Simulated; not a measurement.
**Cl2GeH6Si2: one molecule under many settings**

Aim: run Cl2GeH6Si2 under a spread of inputs, and see what each costs and gives.

Program: an electronic-structure code, Gaussian basis. Level of theory: the settings change from run to run. These are calculated values, not measurements.

## 1. The molecule

The geometry comes from an earlier relaxation with PBE0-D4 in a triple-zeta def2 set; it is a stationary point, not always the lowest conformer.

SMILES `[SiH3][Ge]([SiH3])([Cl])[Cl]`, 11 atoms, charge 0, spin multiplicity 1.

Atoms are counted from 1 here; the program's logs count them from 0.

Bond lengths: Si1–Ge2 2.387 Å, Si1–H6 1.485 Å, Si1–H7 1.485 Å, Si1–H8 1.482 Å, Ge2–Si3 2.387 Å, Ge2–Cl4 2.170 Å, Ge2–Cl5 2.170 Å, Si3–H9 1.485 Å, Si3–H10 1.482 Å, Si3–H11 1.485 Å. Angles: Ge2–Si1–H6 108.7°, Ge2–Si1–H7 108.7°, Ge2–Si1–H8 107.8°, H6–Si1–H7 110.0°, H6–Si1–H8 110.8°, H7–Si1–H8 110.8°, Si1–Ge2–Si3 123.8°, Si1–Ge2–Cl4 106.4°, Si1–Ge2–Cl5 106.4°, Si3–Ge2–Cl4 106.4°, Si3–Ge2–Cl5 106.4°, Cl4–Ge2–Cl5 106.5°, Ge2–Si3–H9 108.7°, Ge2–Si3–H10 107.8°, Ge2–Si3–H11 108.7°, H9–Si3–H10 110.8°, H9–Si3–H11 110.0°, H10–Si3–H11 110.8°.

## 2. RPBE/def2-SVPD

This run has charge -1, multiplicity 2, atoms shaken by 0.15 Å, relativity set to scalar.

File in.yaml:

```yaml
crystal:
  periodic: [false, false, false]
  atoms:
    - {symbol: Si, position_ang: [-2.177659, 0.351643, 0.408858]}
    - {symbol: Ge, position_ang: [0.494226, 0.483143, -0.598150]}
    - {symbol: Si, position_ang: [1.960425, -1.069395, 0.617880]}
    - {symbol: Cl, position_ang: [0.300087, -0.487499, -2.497341]}
    - {symbol: Cl, position_ang: [0.763208, 2.289494, -0.870261]}
    - {symbol: H, position_ang: [-2.113479, 0.952127, 1.739296]}
    - {symbol: H, position_ang: [-2.583692, -0.989510, 0.360155]}
    - {symbol: H, position_ang: [-2.698190, 1.213301, -0.620300]}
    - {symbol: H, position_ang: [2.300291, 0.105154, 1.942174]}
    - {symbol: H, position_ang: [3.173227, -0.487338, -0.348168]}
    - {symbol: H, position_ang: [1.528163, -2.427117, 0.443324]}
basis:
  gaussian: {orbitals: def2-SVPD}
total_charge: -1
magnetization: {spin_polarized: true, initial_magnetization: 1}
hamiltonian: {xc: {name: RPBE}, pseudopotentials: {relativity: scalar}}
```

Command:

```bash
dft run in.yaml --threads 4 --pin off --events-out ev --progress --plain --max-ram 11315MiB
```

Output:

```text
Functional definition: RPBE
  name "RPBE"
  cite "Hammer, Hansen & Nørskov, Phys. Rev. B 59, 7413 (1999) doi:10.1103/PhysRevB.59.7413"
  cite "Perdew, Burke & Ernzerhof, Phys. Rev. Lett. 77, 3865 (1996) doi:10.1103/PhysRevLett.77.3865"
  parameter kappa = 0.804
  parameter beta = 0.06672455060314922
  exchange = rpbe_x(kappa = kappa, mu = beta*pi^2/3)
  correlation = pbe_c(beta = beta)
1801 factors; their error is unknown
mean field evaluation 1: about -97949.1147 eV, gradient 2.4e1 eV
mean field evaluation 2: about -97933.9838 eV, gradient 5.3e1 eV
mean field evaluation 4: about -97952.2758 eV, gradient 7.0e0 eV
mean field evaluation 8: about -97952.9696 eV, gradient 1.2e0 eV
mean field evaluation 16: about -97952.9507 eV, gradient 4.6e-2 eV
mean field evaluation 32: about -97952.9507 eV, gradient 9.6e-6 eV
mean field evaluation 64: about -97952.5673 eV, gradient 5.5e0 eV
mean field -97952.95072910 eV, -3599.7045443998 hartree, gradient 9.6e-6 eV, S^2 0.755432; 6 other end points of the search recorded, 0 dependent functions left out
reference -97952.95079594 eV, -3599.7045468562 hartree; 51, 50 occupied and 137, 138 virtual orbitals, 1801 factors
Total energy: -97952.95079594 eV, -3599.7045468562 hartree
Relativity: scalar
```

It took 17 s on 4 threads of Arm Neoverse V2, shared host.

⟨S²⟩ 0.755.

## 3. SPW92/def2-mTZVP

This run has atoms shaken by 0.03 Å, a grid of angular degree 11, high accuracy.

File in.yaml:

```yaml
crystal:
  periodic: [false, false, false]
  atoms:
    - {symbol: Si, position_ang: [-2.112610, 0.377587, 0.155821]}
    - {symbol: Ge, position_ang: [0.142548, 0.313648, -0.575847]}
    - {symbol: Si, position_ang: [1.919496, -0.823992, 0.536633]}
    - {symbol: Cl, position_ang: [0.121099, -0.408788, -2.650840]}
    - {symbol: Cl, position_ang: [0.772500, 2.404798, -0.636753]}
    - {symbol: H, position_ang: [-2.144047, 0.909481, 1.561856]}
    - {symbol: H, position_ang: [-2.635647, -1.072514, 0.233426]}
    - {symbol: H, position_ang: [-2.926348, 1.224271, -0.744880]}
    - {symbol: H, position_ang: [2.028026, -0.313138, 1.890471]}
    - {symbol: H, position_ang: [3.187836, -0.538810, -0.288502]}
    - {symbol: H, position_ang: [1.594176, -2.234517, 0.542938]}
basis:
  gaussian: {orbitals: def2-mTZVP, final_grid: {core_spheres: 5, valence_spheres: 4, degree: 11}}
hamiltonian: {xc: {name: SPW92}}
accuracy: high
output: {forces: true}
```

The command is unchanged.

Output (excerpt; [...] marks lines left out):

```text
Functional definition: SPW92
  name "SPW92"
  cite "Dirac, Proc. Camb. Phil. Soc. 26, 376 (1930) doi:10.1017/S0305004100016108"
  cite "Slater, Phys. Rev. 81, 385 (1951) doi:10.1103/PhysRev.81.385"
  cite "Perdew & Wang, Phys. Rev. B 45, 13244 (1992) doi:10.1103/PhysRevB.45.13244"
[...]
2778 factors; integrals over basis functions are off by at most 1.5e-8 eV
[...]
mean field -97188.16506703 eV, -3571.5991897089 hartree, gradient 2.2e-8 eV, S^2 0.000000; 0 other end points of the search recorded, 0 dependent functions left out
[...]
reference -97188.16507355 eV, -3571.5991899487 hartree; 50, 50 occupied and 92, 92 virtual orbitals, 2778 factors
Total energy: -97188.16507355 eV, -3571.5991899487 hartree
Atom 0 at    -2.112610     0.377587     0.155821 Å, force    -0.160370    -0.826632     0.418499 eV/Å
Atom 1 at     0.142548     0.313648    -0.575847 Å, force     0.032967    -0.164775    -0.007663 eV/Å
Atom 2 at     1.919496    -0.823992     0.536633 Å, force     0.522758     0.757636    -1.319972 eV/Å
Atom 3 at     0.121099    -0.408788    -2.650840 Å, force     0.032785     0.209086     0.287719 eV/Å
Atom 4 at     0.772500     2.404798    -0.636753 Å, force    -0.002005    -0.055370    -0.147045 eV/Å
Atom 5 at    -2.144047     0.909481     1.561856 Å, force     0.067436     0.031110    -0.122793 eV/Å
Atom 6 at    -2.635647    -1.072514     0.233426 Å, force     0.210013     0.641907    -0.142458 eV/Å
Atom 7 at    -2.926348     1.224271    -0.744880 Å, force    -0.059442     0.124825    -0.170363 eV/Å
Atom 8 at     2.028026    -0.313138     1.890471 Å, force     0.053807     0.294394     0.750217 eV/Å
Atom 9 at     3.187836    -0.538810    -0.288502 Å, force    -0.561214    -0.102974     0.410574 eV/Å
Atom 10 at     1.594176    -2.234517     0.542938 Å, force    -0.136736    -0.909206     0.043285 eV/Å
Dipole moment:    -0.112681    -0.320288     0.514287 e Å
```

Wall time 2.8 s (4 threads of Arm Neoverse V2, shared host).

Largest force 1.609 eV/Å, dipole 2.96 D.

## 4. wPBEh/cc-pVDZ

Set apart from the defaults: atoms shaken by 0.03 Å, finite nuclei, the search for lower states set to off.

File in.yaml:

```yaml
crystal:
  periodic: [false, false, false]
  atoms:
    - {symbol: Si, position_ang: [-2.077660, 0.368052, 0.128435]}
    - {symbol: Ge, position_ang: [0.140043, 0.383335, -0.595102]}
    - {symbol: Si, position_ang: [1.869501, -0.779561, 0.541492]}
    - {symbol: Cl, position_ang: [0.124739, -0.372800, -2.580201]}
    - {symbol: Cl, position_ang: [0.750824, 2.409822, -0.607821]}
    - {symbol: H, position_ang: [-2.127057, 0.913884, 1.533006]}
    - {symbol: H, position_ang: [-2.588307, -0.986101, 0.236553]}
    - {symbol: H, position_ang: [-2.950918, 1.165702, -0.759288]}
    - {symbol: H, position_ang: [2.072403, -0.314363, 1.922069]}
    - {symbol: H, position_ang: [3.223880, -0.570818, -0.237252]}
    - {symbol: H, position_ang: [1.623974, -2.285752, 0.531074]}
basis:
  gaussian: {orbitals: cc-pVDZ, nuclear_model: gaussian}
hamiltonian: {xc: {name: wPBEh}}
scf: {lower_state_search: off}
output: {forces: true}
```

The command is unchanged.

Output (excerpt; [...] marks lines left out):

```text
Functional definition: wPBEh
  name "wPBEh"
  cite "Heyd, Scuseria & Ernzerhof, J. Chem. Phys. 118, 8207 (2003) doi:10.1063/1.1564060"
  cite "Krukau, Vydrov, Izmaylov & Scuseria, J. Chem. Phys. 125, 224106 (2006) doi:10.1063/1.2404663"
  cite "Heyd & Scuseria, J. Chem. Phys. 120, 7274 (2004) doi:10.1063/1.1668634"
  cite "Ernzerhof & Perdew, J. Chem. Phys. 109, 3313 (1998) doi:10.1063/1.476928"
  cite "Perdew, Burke & Ernzerhof, Phys. Rev. Lett. 77, 3865 (1996) doi:10.1103/PhysRevLett.77.3865"
  parent pbe
[...]
1339 factors; integrals over basis functions are off by at most 1.1e-3 eV
118 factors; integrals over basis functions are off by at most 5.3e-7 eV
[...]
mean field -97397.49587104 eV, -3579.2919548671 hartree, gradient 1.8e-6 eV, S^2 0.000000; 0 other end points of the search recorded, 0 dependent functions left out
[...]
Atom 2 at     1.869501    -0.779561     0.541492 Å, force     1.375804    -0.813328    -0.911363 eV/Å
Atom 3 at     0.124739    -0.372800    -2.580201 Å, force     0.052695    -0.310795    -1.071588 eV/Å
Atom 4 at     0.750824     2.409822    -0.607821 Å, force     0.364935     1.220790    -0.124678 eV/Å
Atom 5 at    -2.127057     0.913884     1.533006 Å, force     0.076842     0.099546    -0.161815 eV/Å
Atom 6 at    -2.588307    -0.986101     0.236553 Å, force    -0.233437    -0.922543    -0.107110 eV/Å
Atom 7 at    -2.950918     1.165702    -0.759288 Å, force    -0.082613     0.208101    -0.245444 eV/Å
Atom 8 at     2.072403    -0.314363     1.922069 Å, force    -0.088760     0.208842     0.462691 eV/Å
Atom 9 at     3.223880    -0.570818    -0.237252 Å, force    -1.061353    -0.018991     0.491866 eV/Å
Atom 10 at     1.623974    -2.285752     0.531074 Å, force    -0.094818     0.471886     0.043885 eV/Å
Dipole moment:    -0.157352    -0.208108     0.362745 e Å
Checks for a lower state left out: stability, starts, cluster_reference, orbital_swaps, neighbouring_geometries, increment
```

Run time: 2.3 s. Hardware: 4 threads of Arm Neoverse V2, shared host.

Largest force 1.840 eV/Å, dipole 2.15 D.

## 5. LC-wPBE/def2-TZVP

This run has atoms shaken by 0.08 Å.

File in.yaml:

```yaml
crystal:
  periodic: [false, false, false]
  atoms:
    - {symbol: Si, position_ang: [-2.024191, 0.407071, 0.275177]}
    - {symbol: Ge, position_ang: [0.083935, 0.187422, -0.508890]}
    - {symbol: Si, position_ang: [1.854272, -0.890669, 0.357181]}
    - {symbol: Cl, position_ang: [0.093895, -0.491413, -2.578667]}
    - {symbol: Cl, position_ang: [0.756800, 2.492581, -0.719199]}
    - {symbol: H, position_ang: [-2.038598, 0.949683, 1.594424]}
    - {symbol: H, position_ang: [-2.787571, -1.102297, 0.128006]}
    - {symbol: H, position_ang: [-2.812918, 1.228335, -0.767683]}
    - {symbol: H, position_ang: [2.115075, -0.202478, 1.864723]}
    - {symbol: H, position_ang: [3.133792, -0.601316, -0.152727]}
    - {symbol: H, position_ang: [1.631444, -2.323272, 0.505294]}
basis:
  gaussian: {orbitals: def2-TZVP}
hamiltonian: {xc: {name: LC-wPBE}}
output: {forces: true}
```

Same command.

Output (excerpt; [...] marks lines left out):

```text
Functional definition: LC-wPBE
  name "LC-wPBE"
  cite "Vydrov & Scuseria, J. Chem. Phys. 125, 234109 (2006) doi:10.1063/1.2409292"
  cite "Heyd & Scuseria, J. Chem. Phys. 120, 7274 (2004) doi:10.1063/1.1668634"
  cite "Ernzerhof & Perdew, J. Chem. Phys. 109, 3313 (1998) doi:10.1063/1.476928"
  cite "Perdew, Burke & Ernzerhof, Phys. Rev. Lett. 77, 3865 (1996) doi:10.1103/PhysRevLett.77.3865"
  parent pbe
[...]
1638 factors; their error is unknown
516 factors; integrals over basis functions are off by at most 3.6e-5 eV
[...]
mean field -97399.78354304 eV, -3579.3760252622 hartree, gradient 5.8e-5 eV, S^2 0.000000; 0 other end points of the search recorded, 0 dependent functions left out
[...]
reference -97399.78354305 eV, -3579.3760252626 hartree; 50, 50 occupied and 182, 182 virtual orbitals, 1638 factors
Total energy: -97399.78354305 eV, -3579.3760252626 hartree
[...]
Atom 1 at     0.083935     0.187422    -0.508890 Å, force     1.018559     2.637443    -2.150347 eV/Å
Atom 2 at     1.854272    -0.890669     0.357181 Å, force     0.938312     0.658309     4.076348 eV/Å
Atom 3 at     0.093895    -0.491413    -2.578667 Å, force    -0.225967     0.169167     0.537925 eV/Å
Atom 4 at     0.756800     2.492581    -0.719199 Å, force    -0.655607    -2.328408     0.329212 eV/Å
Atom 5 at    -2.038598     0.949683     1.594424 Å, force    -0.034433     0.327213     0.946331 eV/Å
Atom 6 at    -2.787571    -1.102297     0.128006 Å, force     1.307829     2.176609     0.518853 eV/Å
Atom 7 at    -2.812918     1.228335    -0.767683 Å, force     0.705875    -0.340398     0.860239 eV/Å
Atom 8 at     2.115075    -0.202478     1.864723 Å, force    -0.744106    -1.099685    -1.911153 eV/Å
Atom 9 at     3.133792    -0.601316    -0.152727 Å, force     1.125686     0.236740    -1.214020 eV/Å
Atom 10 at     1.631444    -2.323272     0.505294 Å, force    -0.203591    -0.386262    -0.049521 eV/Å
Dipole moment:    -0.254733    -0.522000     0.463673 e Å
```

Run time: 3.9 s. Hardware: 4 threads of Arm Neoverse V2, shared host.

Largest force 4.293 eV/Å, dipole 3.57 D.

## 6. B97M-V/aug-cc-pVDZ

Options: atoms shaken by 0.03 Å, high accuracy.

File in.yaml:

```yaml
crystal:
  periodic: [false, false, false]
  atoms:
    - {symbol: Si, position_ang: [-2.115707, 0.384483, 0.150336]}
    - {symbol: Ge, position_ang: [0.115735, 0.340024, -0.609015]}
    - {symbol: Si, position_ang: [1.950003, -0.888002, 0.514587]}
    - {symbol: Cl, position_ang: [0.135315, -0.296769, -2.651718]}
    - {symbol: Cl, position_ang: [0.785580, 2.447406, -0.672546]}
    - {symbol: H, position_ang: [-2.181382, 0.945694, 1.584121]}
    - {symbol: H, position_ang: [-2.568468, -1.066820, 0.159938]}
    - {symbol: H, position_ang: [-2.907482, 1.190875, -0.768229]}
    - {symbol: H, position_ang: [2.030710, -0.279374, 1.895335]}
    - {symbol: H, position_ang: [3.209684, -0.588922, -0.217122]}
    - {symbol: H, position_ang: [1.643951, -2.211804, 0.546500]}
basis:
  gaussian: {orbitals: aug-cc-pVDZ}
hamiltonian: {xc: {name: B97M-V}}
accuracy: high
```

Launched as before.

Output (excerpt; [...] marks lines left out):

```text
Functional definition: B97M-V
  name "B97M-V"
  cite "Mardirossian & Head-Gordon, J. Chem. Phys. 142, 074111 (2015) doi:10.1063/1.4907719"
  cite "Becke, J. Chem. Phys. 107, 8554 (1997) doi:10.1063/1.475007"
  cite "Vydrov & Van Voorhis, J. Chem. Phys. 133, 244103 (2010) doi:10.1063/1.3521275"
  # Of w^i u^j: cxij and so on, Table III.
[...]
  gx(w, u) = cx00 + cx01*u + cx02*u^2 + (cx10 + cx11*u)*w
  gss(w, u) = css00 + css02*u^2 + css10*w + (css32*w^3 + css42*w^4)*u^2
  gos(w, u) = cos00 + cos01*u + cos03*u^3 + cos10*w + cos32*w^3*u^2
[...]
      + integral(e_c_pw_mod_opposite_spin*gos(b97_w_opposite, b97_u_opposite)) + vv10(b, c)
4031 factors; integrals over basis functions are off by at most 4.4e-9 eV
[...]
mean field -97397.29067971 eV, -3579.2844142247 hartree, gradient 1.9e-8 eV, S^2 0.000000; 0 other end points of the search recorded, 0 dependent functions left out
reference -97397.29070068 eV, -3579.2844149953 hartree; 50, 50 occupied and 148, 148 virtual orbitals, 4031 factors
Total energy: -97397.29070068 eV, -3579.2844149953 hartree
```

It took 68 s on 4 threads of Arm Neoverse V2, shared host; peak memory 1.7 GiB.

## 7. PBEsol/x2c-TZVPPall

This run has charge +1, multiplicity 2, D3(BJ) with three-body dispersion, high accuracy.

File in.yaml:

```yaml
crystal:
  periodic: [false, false, false]
  atoms:
    - {symbol: Si, position_ang: [-2.102296, 0.356433, 0.189551]}
    - {symbol: Ge, position_ang: [0.157350, 0.358836, -0.579431]}
    - {symbol: Si, position_ang: [1.931962, -0.805240, 0.512820]}
    - {symbol: Cl, position_ang: [0.110657, -0.373112, -2.621787]}
    - {symbol: Cl, position_ang: [0.764563, 2.439586, -0.685588]}
    - {symbol: H, position_ang: [-2.138512, 0.928557, 1.559140]}
    - {symbol: H, position_ang: [-2.596826, -1.043366, 0.210037]}
    - {symbol: H, position_ang: [-2.901573, 1.182636, -0.746550]}
    - {symbol: H, position_ang: [2.060976, -0.284400, 1.897195]}
    - {symbol: H, position_ang: [3.175367, -0.564008, -0.257562]}
    - {symbol: H, position_ang: [1.603731, -2.252923, 0.542776]}
basis:
  gaussian: {orbitals: x2c-TZVPPall}
total_charge: 1
magnetization: {spin_polarized: true, initial_magnetization: 1}
hamiltonian: {xc: {name: PBEsol}, dispersion: d3bjatm}
accuracy: high
output: {forces: true}
```

Same command.

Output (excerpt; [...] marks lines left out):

```text
Functional definition: PBEsol
  name "PBEsol"
  cite "Perdew et al., Phys. Rev. Lett. 100, 136406 (2008) doi:10.1103/PhysRevLett.100.136406"
  cite "Perdew, Burke & Ernzerhof, Phys. Rev. Lett. 77, 3865 (1996) doi:10.1103/PhysRevLett.77.3865"
  parent pbesol
[...]
4964 factors; integrals over basis functions are off by at most 3.5e-8 eV
[...]
mean field -97978.38862661 eV, -3600.6393698908 hartree, gradient 2.3e-8 eV, S^2 0.751519; 4 other end points of the search recorded, 0 dependent functions left out
[...]
reference -97978.38863164 eV, -3600.6393700756 hartree; 50, 49 occupied and 250, 251 virtual orbitals, 4964 factors
Total energy: -97978.57137596 eV, -3600.6460858057 hartree
Relativity: scalar
Atom 0 at    -2.102296     0.356433     0.189551 Å, force    -1.356304    -0.075774     0.570841 eV/Å
Atom 1 at     0.157350     0.358836    -0.579431 Å, force     0.312714     0.752411    -1.198746 eV/Å
Atom 2 at     1.931962    -0.805240     0.512820 Å, force     1.009632    -0.757638     0.760113 eV/Å
Atom 3 at     0.110657    -0.373112    -2.621787 Å, force    -0.013011     0.101692     0.526331 eV/Å
Atom 4 at     0.764563     2.439586    -0.685588 Å, force    -0.153257    -0.501930     0.110558 eV/Å
Atom 5 at    -2.138512     0.928557     1.559140 Å, force     0.359357     0.107109     0.114936 eV/Å
Atom 6 at    -2.596826    -1.043366     0.210037 Å, force     0.277491    -0.246755    -0.127502 eV/Å
Atom 7 at    -2.901573     1.182636    -0.746550 Å, force     0.221232     0.161740    -0.311388 eV/Å
Atom 8 at     2.060976    -0.284400     1.897195 Å, force    -0.261098     0.285422     0.065507 eV/Å
Atom 9 at     3.175367    -0.564008    -0.257562 Å, force    -0.053458     0.241556    -0.332976 eV/Å
Atom 10 at     1.603731    -2.252923     0.542776 Å, force    -0.343297    -0.067831    -0.177674 eV/Å
Dipole moment:    -0.155025    -0.372991     0.594356 e Å
```

Run time: 37 s. Hardware: 4 threads of Arm Neoverse V2, shared host; peak memory 2.5 GiB.

Largest force 1.473 eV/Å, ⟨S²⟩ 0.752.

## 8. SPW92/aug-cc-pVDZ

This run has charge -1, multiplicity 2, high accuracy.

in.yaml, as its differences from that of step 7:

```diff
@@ -15,6 +15,6 @@
 basis:
-  gaussian: {orbitals: x2c-TZVPPall}
-total_charge: 1
+  gaussian: {orbitals: aug-cc-pVDZ}
+total_charge: -1
 magnetization: {spin_polarized: true, initial_magnetization: 1}
-hamiltonian: {xc: {name: PBEsol}, dispersion: d3bjatm}
+hamiltonian: {xc: {name: SPW92}}
 accuracy: high
```

Same command.

Output (excerpt; [...] marks lines left out):

```text
Functional definition: SPW92
  name "SPW92"
  cite "Dirac, Proc. Camb. Phil. Soc. 26, 376 (1930) doi:10.1017/S0305004100016108"
  cite "Slater, Phys. Rev. 81, 385 (1951) doi:10.1103/PhysRev.81.385"
  cite "Perdew & Wang, Phys. Rev. B 45, 13244 (1992) doi:10.1103/PhysRevB.45.13244"
[...]
4036 factors; integrals over basis functions are off by at most 4.4e-9 eV
[...]
mean field -97187.13231000 eV, -3571.5612365882 hartree, gradient 3.7e-8 eV, S^2 0.750272; 8 other end points of the search recorded, 0 dependent functions left out
[...]
reference -97187.13231348 eV, -3571.5612367159 hartree; 51, 50 occupied and 147, 148 virtual orbitals, 4036 factors
Total energy: -97187.13231348 eV, -3571.5612367159 hartree
Atom 0 at    -2.102296     0.356433     0.189551 Å, force     0.117220    -0.150312     0.179427 eV/Å
Atom 1 at     0.157350     0.358836    -0.579431 Å, force    -0.170401    -0.409708     0.654081 eV/Å
Atom 2 at     1.931962    -0.805240     0.512820 Å, force    -0.203857    -0.057932     0.153700 eV/Å
Atom 3 at     0.110657    -0.373112    -2.621787 Å, force    -0.073846    -0.705641    -1.610607 eV/Å
Atom 4 at     0.764563     2.439586    -0.685588 Å, force     0.482943     1.689295     0.039852 eV/Å
Atom 5 at    -2.138512     0.928557     1.559140 Å, force    -0.172576     0.199292     0.474711 eV/Å
Atom 6 at    -2.596826    -1.043366     0.210037 Å, force    -0.320669    -0.436941     0.039399 eV/Å
Atom 7 at    -2.901573     1.182636    -0.746550 Å, force    -0.240756     0.244168    -0.275105 eV/Å
Atom 8 at     2.060976    -0.284400     1.897195 Å, force     0.179376     0.096887     0.503640 eV/Å
Atom 9 at     3.175367    -0.564008    -0.257562 Å, force     0.371046     0.068953    -0.225498 eV/Å
Atom 10 at     1.603731    -2.252923     0.542776 Å, force     0.031520    -0.538061     0.066399 eV/Å
Dipole moment:     0.097405     0.234158    -0.374309 e Å
```

Run time: 22 s. Hardware: 4 threads of Arm Neoverse V2, shared host; peak memory 1.4 GiB.

Largest force 1.760 eV/Å, ⟨S²⟩ 0.750.

[end of part 1 of 2]
